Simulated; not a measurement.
# Ga2O3: levels of theory, part 3 of 4

The task, for Ga2O3: compare levels of theory.

DFT LDA, scalar-relativistic, plane waves, PAW, and further levels as typed in the inputs. The steps go on from the part before.

## Step 4: Relaxing cell and atoms: PBEsol

input.yaml reads:

```yaml
crystal:
  lattice:
    - [6.107, -1.51855, 0.0]
    - [6.107, 1.51855, 0.0]
    - [-1.3859888959, 0.0, 5.630008738]
  atoms:
    - { symbol: Ga, position: [0.0905, 0.0905, 0.7946] }
    - { symbol: Ga, position: [0.9095, 0.9095, 0.2054] }
    - { symbol: Ga, position: [0.65866, 0.65866, 0.31402] }
    - { symbol: Ga, position: [0.34134, 0.34134, 0.68598] }
    - { symbol: O, position: [0.1645, 0.1645, 0.1098] }
    - { symbol: O, position: [0.8355, 0.8355, 0.8902] }
    - { symbol: O, position: [0.1733, 0.1733, 0.5632] }
    - { symbol: O, position: [0.8267, 0.8267, 0.4368] }
    - { symbol: O, position: [0.4959, 0.4959, 0.2566] }
    - { symbol: O, position: [0.5041, 0.5041, 0.7434] }
scf:
  occupations: { method: fixed }
output:
  forces: true
  stress: true
  eigenvalues: true
kpoints:
  mp_grid: { grid: [6, 6, 5] }
hamiltonian:
  xc: pbesol
relax:
  f_tol: 0.003
  max_steps: 80
  cell: { stress_tol: 0.03 }
```

Command:

```bash
> dft run input.yaml --threads 4 --pin off --max-ram 16384MiB --backend cpu --events-out ev --progress --plain --runs-dir out
```

What it wrote:

```text
Warning: RAYON_NUM_THREADS=4 ignored (pool sized by the plan → 4); use --threads N
basis.fft_grid_basis auto: the FFT boxes are laid along the combinations [[1, -1, 0], [0, 1, 0], [0, 0, 1]] of the cell's own vectors, 3.037, 6.293 and 5.798 Å long. The dense box has 24×45×40 points. Along the cell's own vectors, as sized, it would have 45×45×40, 1.88 times as many. Of the 4 symmetry operations that the crystal satisfies within crystal.symmetry.tolerance (time reversal apart; of a slab, those that keep its plane) the dense box along the cell's own vectors carries 4, and the one as laid loses 2 of those. basis.fft_grid_basis: typed keeps the cell's own vectors: state it where this run's energies or levels are differenced outside the engine with another run's, or held beside a run that keeps those vectors.
Engine: dft, x86_64-unknown-linux-gnu
Pseudopotentials: kind: paw
Pseudopotential: Ga, paw, valence charge 13, recommended cutoff 420 eV (normal), Ga.paw
Pseudopotential: O, paw, valence charge 6, recommended cutoff 420 eV (normal), O.paw
Functional definition: PBEsol
  exchange = pbesol_x
  correlation = pbesol_c
Crystal: 10 atoms, lattice volume = 104.423 Å³
Basis set: ecut = 420 eV, 2037 PW (Γ), FFT grids on a1−a2, a2, a3, exchange–correlation on 48×90×80 points (8 copies of the dense FFT grid, shifted against one another)
Bands: 54, of which v1, the nominal top of the filled ones, is band 44 counted from 1 (43 counted from 0)
Symmetry: 4 space group operations
Space group: C2/m (ITA 12), of the structure as read, at distance tolerance 4.7e-5 Å
k-points: 55 of 180
Non-local potential: Ga, projectors of the file, l = 0: 2, l = 1: 2, l = 2: 3, l = 3: 1
Non-local potential: O, projectors of the file, l = 0: 2, l = 1: 2, l = 2: 1
PAW form: soft (Blöchl's): semilocal exchange-correlation on the pseudo side does not see the compensation charge
PAW frozen core: Ga, regenerated for the run's functional, and the local potential with it (the file was generated under x = pbe(κ = 0.804, μ = 0.2195149727645171), c = pbe(β = 0.06672455060314922))
PAW frozen core: O, regenerated for the run's functional, and the local potential with it (the file was generated under x = pbe(κ = 0.804, μ = 0.2195149727645171), c = pbe(β = 0.06672455060314922))
PAW one-centre angular grid: Ga, 590 points (default); XC on 64 Gauss nodes
PAW one-centre angular grid: O, 110 points (default); XC on 64 Gauss nodes
Initial density: superposition of atomic densities (neutral atoms: chi_scale 0, normalization atom), corrected by the library's trained network
Initial wavefunctions: pseudopotential atomic-orbital guess
Functional: x = pbesol(κ = 0.804, μ = 0.12345679012345678), c = pbesol(β = 0.046)
SCF iter   1: F=—  HF=-18341.878155 eV  |F-HF|=—  |Δ(HF+E_count)|=         —  Δρ=1.64e-2  dr2=2.15e-1  ethr=1.77e-3  ⟨swp⟩=4.9  Hψ=9414  notcnv=0  defer=438
preconditioner: auto → Resta (q_TF=auto, 2.652 Å⁻¹)  ε∞=4.7  [insulator: Δε(μ)=2.218 eV  Ē_g=17.674 eV  n_scr=34 (ndim 8)  ℏωp=34.1 eV  f_vac=0.014  ε∞_Penn≈4.7]
SCF iter   2: F=—  HF=-18341.815399 eV  |F-HF|=—  |Δ(HF+E_count)|=   6.28e-2  Δρ=2.14e-3  dr2=2.74e-3  ethr=2.44e-4  ⟨swp⟩=2.0  Hψ=4320  notcnv=0  defer=440
SCF iter   3: F=—  HF=-18341.815457 eV  |F-HF|=—  |Δ(HF+E_count)|=   5.86e-5  Δρ=1.12e-3  dr2=8.64e-4  ethr=3.11e-6  ⟨swp⟩=2.0  Hψ=4648  notcnv=0  defer=440
SCF iter   4: F=—  HF=-18341.815644 eV  |F-HF|=—  |Δ(HF+E_count)|=   1.87e-4  Δρ=4.46e-4  dr2=1.61e-4  ethr=9.82e-7  ⟨swp⟩=2.1  Hψ=4906  notcnv=0  defer=433
SCF iter   5: F=—  HF=-18341.815584 eV  |F-HF|=—  |Δ(HF+E_count)|=   6.01e-5  Δρ=1.11e-4  dr2=1.17e-5  ethr=1.83e-7  ⟨swp⟩=2.0  Hψ=4838  notcnv=0  defer=232
SCF iter   6: F=—  HF=-18341.815649 eV  |F-HF|=—  |Δ(HF+E_count)|=   6.46e-5  Δρ=1.77e-5  dr2=2.45e-7  ethr=1.33e-8  ⟨swp⟩=2.0  Hψ=5169  notcnv=0  defer=224
SCF iter   7: F=-18341.815649 eV  HF=-18341.815649 eV  |F-HF|=2.34e-8  |Δ(HF+E_count)|=   5.77e-8  Δρ=5.29e-6  dr2=2.21e-8  ethr=1.14e-10  ⟨swp⟩=10.8  Hψ=14327  notcnv=0
SCF 1 converged in 7 iterations: F = -18341.815649 eV  dr2 = 2.21e-8
relax step   1: F+E_penalty+E_count = -18341.81564863 eV  Δ(F+E_penalty+E_count) = +0.000e0 eV  max|allowed force component| = 1.173e-1 eV/Å  Δτ_max = 0.0000 Å  P = +2.492 GPa  Ω = 104.423 Å³  (7 SCF iters, dr2 threshold 1.00e-7 eV, accepted)
Crystal: 10 atoms, lattice volume = 105.098 Å³
Basis set: ecut = 420 eV, 2041 PW (Γ), FFT grids on a1−a2, a2, a3, exchange–correlation on 48×90×80 points (8 copies of the dense FFT grid, shifted against one another)
Initial density: handed on by an earlier stage of this run
Initial wavefunctions: those handed on with the density
iter 1 solved again at ethr=1.59e-6 eV; its pass at ethr=3.10e-3 eV (dr2=1.40e-3 eV) is discarded
SCF iter   1: F=—  HF=-18341.820954 eV  |F-HF|=—  |Δ(HF+E_count)|=         —  Δρ=1.41e-3  dr2=1.33e-3  ethr=1.59e-6  ⟨swp⟩=2.0  Hψ=10663  notcnv=0  defer=440
preconditioner: auto → Resta (q_TF=auto, 2.649 Å⁻¹)  ε∞=4.7  [insulator: Δε(μ)=2.286 eV  Ē_g=17.639 eV  n_scr=34 (ndim 8)  ℏωp=34.0 eV  f_vac=0.012  ε∞_Penn≈4.7]
SCF iter   2: F=—  HF=-18341.820591 eV  |F-HF|=—  |Δ(HF+E_count)|=   3.63e-4  Δρ=4.72e-4  dr2=1.29e-4  ethr=1.51e-6  ⟨swp⟩=2.3  Hψ=5218  notcnv=0  defer=440
SCF iter   3: F=—  HF=-18341.820631 eV  |F-HF|=—  |Δ(HF+E_count)|=   3.99e-5  Δρ=2.16e-4  dr2=3.87e-5  ethr=1.46e-7  ⟨swp⟩=1.0  Hψ=2745  notcnv=0  defer=225
SCF iter   4: F=—  HF=-18341.820631 eV  |F-HF|=—  |Δ(HF+E_count)|=   4.35e-7  Δρ=5.27e-5  dr2=2.41e-6  ethr=4.40e-8  ⟨swp⟩=2.0  Hψ=4816  notcnv=0  defer=226
SCF iter   5: F=—  HF=-18341.820631 eV  |F-HF|=—  |Δ(HF+E_count)|=   5.70e-7  Δρ=3.60e-5  dr2=1.11e-6  ethr=1.14e-9  ⟨swp⟩=9.3  Hψ=15018  notcnv=0
SCF iter   6: F=-18341.820631 eV  HF=-18341.820631 eV  |F-HF|=1.80e-8  |Δ(HF+E_count)|=   3.17e-7  Δρ=6.07e-6  dr2=2.83e-8  ethr=1.14e-9  ⟨swp⟩=5.0  Hψ=11790  notcnv=0
SCF 2 converged in 6 iterations: F = -18341.820631 eV  dr2 = 2.83e-8
relax step   2: F+E_penalty+E_count = -18341.82063116 eV  Δ(F+E_penalty+E_count) = -4.983e-3 eV  max|allowed force component| = 5.935e-2 eV/Å  Δτ_max = 0.0047 Å  P = +1.042 GPa  Ω = 105.098 Å³  energy of the carried Pulay correction = -3.427e-3 eV  (6 SCF iters, dr2 threshold 1.00e-6 eV, accepted)
Crystal: 10 atoms, lattice volume = 105.565 Å³
Basis set: ecut = 420 eV, 2045 PW (Γ), FFT grids on a1−a2, a2, a3, exchange–correlation on 48×90×80 points (8 copies of the dense FFT grid, shifted against one another)
iter 1 solved again at ethr=9.60e-7 eV; its pass at ethr=3.10e-3 eV (dr2=8.45e-4 eV) is discarded
SCF iter   1: F=—  HF=-18341.820603 eV  |F-HF|=—  |Δ(HF+E_count)|=         —  Δρ=1.12e-3  dr2=8.16e-4  ethr=9.60e-7  ⟨swp⟩=2.0  Hψ=10670  notcnv=0  defer=440
preconditioner: auto → Resta (q_TF=auto, 2.647 Å⁻¹)  ε∞=4.7  [insulator: Δε(μ)=2.238 eV  Ē_g=17.599 eV  n_scr=34 (ndim 8)  ℏωp=33.9 eV  f_vac=0.012  ε∞_Penn≈4.7]
SCF iter   2: F=—  HF=-18341.820440 eV  |F-HF|=—  |Δ(HF+E_count)|=   1.63e-4  Δρ=3.74e-4  dr2=7.94e-5  ethr=9.27e-7  ⟨swp⟩=2.2  Hψ=5185  notcnv=0  defer=440
SCF iter   3: F=—  HF=-18341.820435 eV  |F-HF|=—  |Δ(HF+E_count)|=   5.42e-6  Δρ=1.75e-4  dr2=2.47e-5  ethr=9.02e-8  ⟨swp⟩=1.0  Hψ=2745  notcnv=0  defer=440
SCF iter   4: F=—  HF=-18341.820434 eV  |F-HF|=—  |Δ(HF+E_count)|=   1.04e-6  Δρ=4.17e-5  dr2=1.72e-6  ethr=2.80e-8  ⟨swp⟩=2.6  Hψ=4769  notcnv=0  defer=440
SCF iter   5: F=-18341.820434 eV  HF=-18341.820434 eV  |F-HF|=4.71e-7  |Δ(HF+E_count)|=   1.83e-7  Δρ=2.92e-5  dr2=6.92e-7  ethr=1.14e-9  ⟨swp⟩=9.1  Hψ=15131  notcnv=0
SCF 3 converged in 5 iterations: F = -18341.820434 eV  dr2 = 6.92e-7
relax step   3: F+E_penalty+E_count = -18341.82043357 eV  Δ(F+E_penalty+E_count) = +1.976e-4 eV  max|allowed force component| = 2.031e-2 eV/Å  Δτ_max = 0.0051 Å  P = -0.007 GPa  Ω = 105.565 Å³  energy of the carried Pulay correction = -5.790e-3 eV  (5 SCF iters, dr2 threshold 1.00e-6 eV, accepted)
[... 10 lines left out ...]
relax step   4: F+E_penalty+E_count = -18341.82052274 eV  Δ(F+E_penalty+E_count) = -8.918e-5 eV  max|allowed force component| = 4.552e-2 eV/Å  Δτ_max = 0.0088 Å  P = +0.015 GPa  Ω = 105.530 Å³  energy of the carried Pulay correction = -5.613e-3 eV  (6 SCF iters, dr2 threshold 2.58e-8 eV, rejected (line search))
[... 13 lines left out ...]
relax step   5: F+E_penalty+E_count = -18341.82069905 eV  Δ(F+E_penalty+E_count) = -2.655e-4 eV  max|allowed force component| = 3.307e-3 eV/Å  Δτ_max = 0.0035 Å  P = -0.008 GPa  Ω = 105.538 Å³  energy of the carried Pulay correction = -5.654e-3 eV  (9 SCF iters, accepted)
[... 8 lines left out ...]
relax step   6: F+E_penalty+E_count = -18341.82071335 eV  Δ(F+E_penalty+E_count) = -1.431e-5 eV  max|allowed force component| = 8.483e-4 eV/Å  Δτ_max = 0.0005 Å  P = +0.000 GPa  Ω = 105.536 Å³  energy of the carried Pulay correction = -5.643e-3 eV  (5 SCF iters, dr2 threshold 2.53e-9 eV, accepted)
[... 10 lines left out ...]
relax step   7: F+E_penalty+E_count = -18341.82664964 eV  Δ(F+E_penalty+E_count) = -5.936e-3 eV  max|allowed force component| = 8.953e-4 eV/Å  Δτ_max = 0.0000 Å  P = +0.093 GPa  Ω = 105.536 Å³  stress off target by 1.12e-1 GPa  SCF on the basis re-selected at this cell (its energy is not comparable with the rows above)  (6 SCF iters)
[... 9 lines left out ...]
relax step   8: F+E_penalty+E_count = -18341.82639539 eV  Δ(F+E_penalty+E_count) = +2.542e-4 eV  max|allowed force component| = 5.917e-4 eV/Å  Δτ_max = 0.0006 Å  P = +0.003 GPa  Ω = 105.590 Å³  energy of the carried Pulay correction = -2.723e-4 eV  (4 SCF iters, dr2 threshold 3.15e-8 eV, accepted)
iter 1 solved again at ethr=3.46e-8 eV; its pass at ethr=3.10e-3 eV (dr2=3.05e-5 eV) is discarded
SCF iter   1: F=—  HF=-18341.826654 eV  |F-HF|=—  |Δ(HF+E_count)|=         —  Δρ=3.85e-5  dr2=6.05e-8  ethr=3.46e-8  ⟨swp⟩=3.1  Hψ=17263  notcnv=0  defer=440
preconditioner: auto → Resta (q_TF=auto, 2.647 Å⁻¹)  ε∞=4.7  [insulator: Δε(μ)=2.242 eV  Ē_g=17.607 eV  n_scr=34 (ndim 8)  ℏωp=33.9 eV  f_vac=0.011  ε∞_Penn≈4.7]
SCF iter   2: F=—  HF=-18341.826716 eV  |F-HF|=—  |Δ(HF+E_count)|=   6.23e-5  Δρ=1.95e-5  dr2=1.73e-8  ethr=6.87e-11  ⟨swp⟩=2.1  Hψ=5173  notcnv=0  defer=340
SCF iter   3: F=—  HF=-18341.826718 eV  |F-HF|=—  |Δ(HF+E_count)|=   1.62e-6  Δρ=3.05e-6  dr2=5.65e-9  ethr=1.97e-11  ⟨swp⟩=2.0  Hψ=3654  notcnv=0  defer=340
SCF iter   4: F=—  HF=-18341.826718 eV  |F-HF|=—  |Δ(HF+E_count)|=   7.45e-9  Δρ=1.04e-6  dr2=2.55e-10  ethr=6.42e-12  ⟨swp⟩=2.0  Hψ=4308  notcnv=0  defer=340
SCF iter   5: F=-18341.826718 eV  HF=-18341.826718 eV  |F-HF|=7.28e-11  |Δ(HF+E_count)|=   3.84e-9  Δρ=2.03e-7  dr2=2.90e-11  ethr=1.00e-12  ⟨swp⟩=9.8  Hψ=14916  notcnv=0
SCF 9 converged in 5 iterations: F = -18341.826718 eV  dr2 = 2.90e-11
relax step   9: F+E_penalty+E_count = -18341.82671788 eV  Δ(F+E_penalty+E_count) = -3.225e-4 eV  max|allowed force component| = 5.521e-4 eV/Å  Δτ_max = 0.0000 Å  P = +0.005 GPa  Ω = 105.590 Å³  stress off target by 1.43e-2 GPa  SCF on the basis re-selected at this cell (its energy is not comparable with the rows above)  (5 SCF iters)
basis re-selected at this cell: Δ(F+E_penalty+E_count) = -3.225e-4 eV, ΔP = +0.002 GPa vs the last step (what re-selecting the basis moved, of the pressure what is left beyond the Pulay correction that the steps carried, after the strain that the cell walked since its last selection, with what the two solves' SCF thresholds leave and, on support functions, any second-order correction that the steps lacked; it is no measure of the basis error at this ecutwfc). This SCF's stress stands 1.43e-2 GPa from its target on what of the cell is left free (relax.cell.stress_tol is 3.00e-2 GPa) and its largest allowed force component is 5.52e-4 eV/Å (relax.f_tol is 3.00e-3 eV/Å): within both
SCF converged after 5 iterations
Free energy (F): -18341.826718 eV
Harris-Foulkes:  -18341.826718 eV  (|F-HF|=7.28e-11)
Internal energy: -18341.826718 eV  (E = F + TS)
E sigma→0 (E₀):  -18341.826718 eV
Fermi energy:    7.920629 eV
--- Per-component energies (eV) ---
  E_band       = -114.526292
  E_kinetic    = 1515.427841
  E_local      = -9118.894532  (includes V_loc(G=0)·N_el)
  E_nonlocal   = 2026.555288
  E_hartree    = 4084.871744
  E_xc         = -704.533524
  E_vxc        = -786.369911  (∫ρ·V_xc dr)
  E_paw        = -8749.009479  (= ΣΔE_a)
  E_vpaw       = -1921.002949  (= ΣTr[D̂ρ^β])
  E_aug_tail   = 0.014234  (compensation charges beyond the density's cutoff)
  E_ewald      = -7399.921928
  E_core_change = 3.663639  (= ΣΔE_core)
  E_smearing   = -0.000000  (= −TS)
  E_closure    = -0.000000  (closes the sum)
  Σ components = -18341.826718   (vs F -18341.826718, Δ=0.00e0)
--- Forces (eV/Å), atoms counted from 1 ---
  atom   1  Ga    -0.00027411     0.00000000    -0.00013347
  atom   2  Ga     0.00027411    -0.00000000     0.00013347
  atom   3  Ga     0.00023927     0.00000000     0.00010814
  atom   4  Ga    -0.00023927    -0.00000000    -0.00010814
  atom   5  O     -0.00034390    -0.00000000    -0.00017347
  atom   6  O      0.00034390     0.00000000     0.00017347
  atom   7  O     -0.00002389     0.00000000    -0.00015366
  atom   8  O      0.00002389    -0.00000000     0.00015366
  atom   9  O     -0.00055207     0.00000000     0.00007318
  atom  10  O      0.00055207    -0.00000000    -0.00007318
  max |Σ_I F_I| component: 2.71e-20 eV/Å
--- Stress (GPa, compression-positive) ---
        0.013988       0.000000       0.001703
        0.000000      -0.002977      -0.000000
        0.001703      -0.000000       0.005159
  P = ⅓ Tr σ = 0.0054 GPa (0.054 kbar)
--- Band table (eV; the first three rows and the last of 55) ---
  k-point 0: bands = ["-10.8955", "-9.7168", "-9.6997", "-9.5926", "-9.1107", "-9.1042", "-5.0084", "-4.9760", "-4.9706", "-4.9207", "-4.7950", "-4.7860", "-4.7813", "-4.7704", "-4.7170", "-4.5903", "-4.5870", "-4.5821", "-4.5438", "-4.5315", "-4.5110", "-4.5109", "-4.4542", "-4.3650", "-4.2118", "-4.1687", "0.8987", "1.9652", "3.1365", "3.7380", "4.3817", "5.2686", "5.3457", "5.7139", "5.9451", "6.0413", "6.2711", "6.3509", "6.9643", "7.2434", "7.2586", "7.4469", "7.6440", "7.9206", "10.1625", "13.4698", "14.4802", "14.5192", "15.5273", "16.4808", "17.1481", "17.2238", "18.9655", "20.0937"]
  k-point 1: bands = ["-10.8243", "-9.8609", "-9.7038", "-9.5271", "-9.1701", "-9.0598", "-4.9972", "-4.9773", "-4.9716", "-4.9189", "-4.8633", "-4.8017", "-4.7744", "-4.7548", "-4.7072", "-4.6053", "-4.5967", "-4.5850", "-4.5740", "-4.5213", "-4.5094", "-4.4963", "-4.4529", "-4.3380", "-4.3033", "-4.0191", "1.0749", "2.1564", "2.9329", "3.7704", "4.4667", "5.2575", "5.5121", "5.6201", "5.8888", "5.9472", "6.1410", "6.3194", "6.7771", "7.1888", "7.2692", "7.3349", "7.5359", "7.6797", "10.8308", "13.6324", "14.3320", "14.6382", "15.3687", "16.4590", "16.9329", "17.5315", "19.2965", "20.1424"]
  k-point 2: bands = ["-10.6597", "-10.0985", "-9.7148", "-9.4511", "-9.2072", "-9.0572", "-4.9787", "-4.9738", "-4.9720", "-4.9325", "-4.9063", "-4.8631", "-4.7507", "-4.7203", "-4.7089", "-4.6338", "-4.6293", "-4.5920", "-4.5680", "-4.5410", "-4.5074", "-4.4629", "-4.4513", "-4.3648", "-4.2962", "-3.8945", "1.5658", "2.2295", "2.7732", "3.6783", "4.6855", "5.2159", "5.3457", "5.6997", "5.8514", "5.9132", "6.0252", "6.3527", "6.4624", "6.6108", "7.2856", "7.3007", "7.4172", "7.6390", "12.0174", "13.1563", "14.4281", "14.8900", "15.4589", "15.7707", "17.4790", "17.6799", "19.4832", "19.5393"]
  k-point 54: bands = ["-10.4977", "-10.0977", "-9.8686", "-9.5218", "-9.2552", "-8.9974", "-4.9919", "-4.9845", "-4.9801", "-4.9518", "-4.9191", "-4.8914", "-4.7805", "-4.7458", "-4.7209", "-4.7174", "-4.6326", "-4.6284", "-4.5801", "-4.5673", "-4.5050", "-4.4935", "-4.4494", "-4.4170", "-3.9573", "-3.6966", "1.9402", "2.3216", "2.9337", "3.3966", "4.2738", "4.7640", "5.0853", "5.1421", "5.6215", "5.7729", "6.1100", "6.6708", "7.0066", "7.2161", "7.2509", "7.3175", "7.3556", "7.9080", "12.7708", "13.2547", "13.8711", "14.3308", "14.7029", "15.6047", "17.4118", "17.8869", "19.3240", "19.9884"]
--- Relaxed structure (7 steps of the walk, 6 accepted, 2 SCFs on fresh bases) ---
  F+E_penalty+E_count = -18341.82671788 eV   max|allowed force component| = 5.521e-4 eV/Å   (the final SCF, on the basis selected at the relaxed cell)
  cell:  # Å, volume = 105.5899 Å³
    - [6.138023610686573, -1.523794027788961, 0.007912716458359169]
    - [6.138023610686573, 1.523794027788961, 0.007912716458359165]
    - [-1.3857350424728567, -4.283952506457461e-18, 5.642870875941169]
  atoms:
    - { symbol: Ga, position: [0.09048246347263941, 0.09048246347263941, 0.7952810114535068] }
    - { symbol: Ga, position: [0.9095175365273604, 0.9095175365273604, 0.20471898854649326] }
    - { symbol: Ga, position: [0.6587686391852747, 0.6587686391852747, 0.3144455483974131] }
    - { symbol: Ga, position: [0.3412313608147253, 0.3412313608147253, 0.6855544516025871] }
    - { symbol: O, position: [0.1652661873790662, 0.1652661873790662, 0.10953525658804814] }
    - { symbol: O, position: [0.8347338126209339, 0.8347338126209339, 0.890464743411952] }
    - { symbol: O, position: [0.17322758663382287, 0.17322758663382287, 0.5627647065698362] }
    - { symbol: O, position: [0.8267724133661767, 0.8267724133661767, 0.4372352934301639] }
    - { symbol: O, position: [0.4962654760698638, 0.4962654760698638, 0.2559442362559645] }
    - { symbol: O, position: [0.5037345239301363, 0.5037345239301363, 0.7440557637440356] }
```

Wall time 36 s (4 threads of Intel Xeon Platinum 8375C at 2.90GHz (Ice Lake), shared host); peak memory 0.66 GiB.

Relaxation path:

```csv
step,energy from step 1 (eV/cell),largest force component (eV/Å),pressure (GPa),volume (Å³)
1,0.0000,0.1173,2.49,104.42
2,-0.0050,0.0593,1.04,105.10
3,-0.0048,0.0203,-0.01,105.57
4,-0.0049,0.0455,0.01,105.53
5,-0.0050,0.0033,-0.01,105.54
6,-0.0051,0.0008,0.00,105.54
7,-0.0110,0.0009,0.09,105.54
8,-0.0107,0.0006,0.00,105.59
9,-0.0111,0.0006,0.01,105.59
```

Step 1 is the start. Steps 7, 9 each repeat the geometry before them on a plane-wave basis chosen anew, so the energy can jump there without any move. Step 4 was tried and not accepted.

Lengths and angles in the start's conventional setting:

|  | before | after | change |
| --- | --- | --- | --- |
| a (Å) | 12.214 | 12.276 | +0.5 % |
| b (Å) | 3.037 | 3.048 | +0.3 % |
| c (Å) | 5.798 | 5.811 | +0.2 % |
| β (°) | 103.83 | 103.72 | -0.1 % |
| volume (Å³/atom) | 10.44 | 10.56 | +1.1 % |
| shortest distance (Å) | 1.832 | 1.839 | +0.4 % |
| space group (0.01 Å) | C2/m | C2/m | same |

The run keeps the 4 symmetry operations of the start, so it could not have lowered the symmetry.

[end of part 3 of 4]
